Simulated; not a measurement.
Ti3Nb: equation of state with r2SCAN

Crystal: Ti3Nb.

```
Nb Ti
1.0
     4.13343    0.00000    0.00000
     0.00000    4.13343    0.00000
     0.00000    0.00000    4.13343
Nb Ti
1 3
Direct
  0.00000 0.00000 0.00000
  0.50000 0.50000 0.00000
  0.50000 0.00000 0.50000
  0.00000 0.50000 0.50000
```

The cell comes from a database or a generator and needn't be the stable form of this composition.

```
Program             : unnamed code
Task                : equation of state
Functional          : r2SCAN
Potentials or basis : built-in PAW
Cutoff              : 500 eV
Density cutoff      : 2000 eV
k mesh              : 7 × 7 × 7
Occupations         : fermi-dirac, width 0.05 eV
Spin                : no spin polarisation
```

The equilibrium volume is 17.57 Å³/atom. The bulk modulus is 125 GPa and the pressure derivative of the bulk modulus is 3.1.

Energy against volume, from the lowest point:
| volume (Å³/atom) | energy (meV/atom) |
| --- | --- |
| 16.596 | 22.57 |
| 16.949 | 8.83 |
| 17.302 | 1.47 |
| 17.655 | 0.00 |
| 18.008 | 3.96 |
| 18.361 | 12.91 |
| 18.715 | 26.47 |

All runs of the series together: 25 s on 2 threads of Intel(R) Xeon(R) Platinum 8259CL CPU @ 2.50GHz (Skylake/Cascade Lake) (shared host).

Caveat: the PAW data sets were made with another functional, which shifts forces and pressure a little.
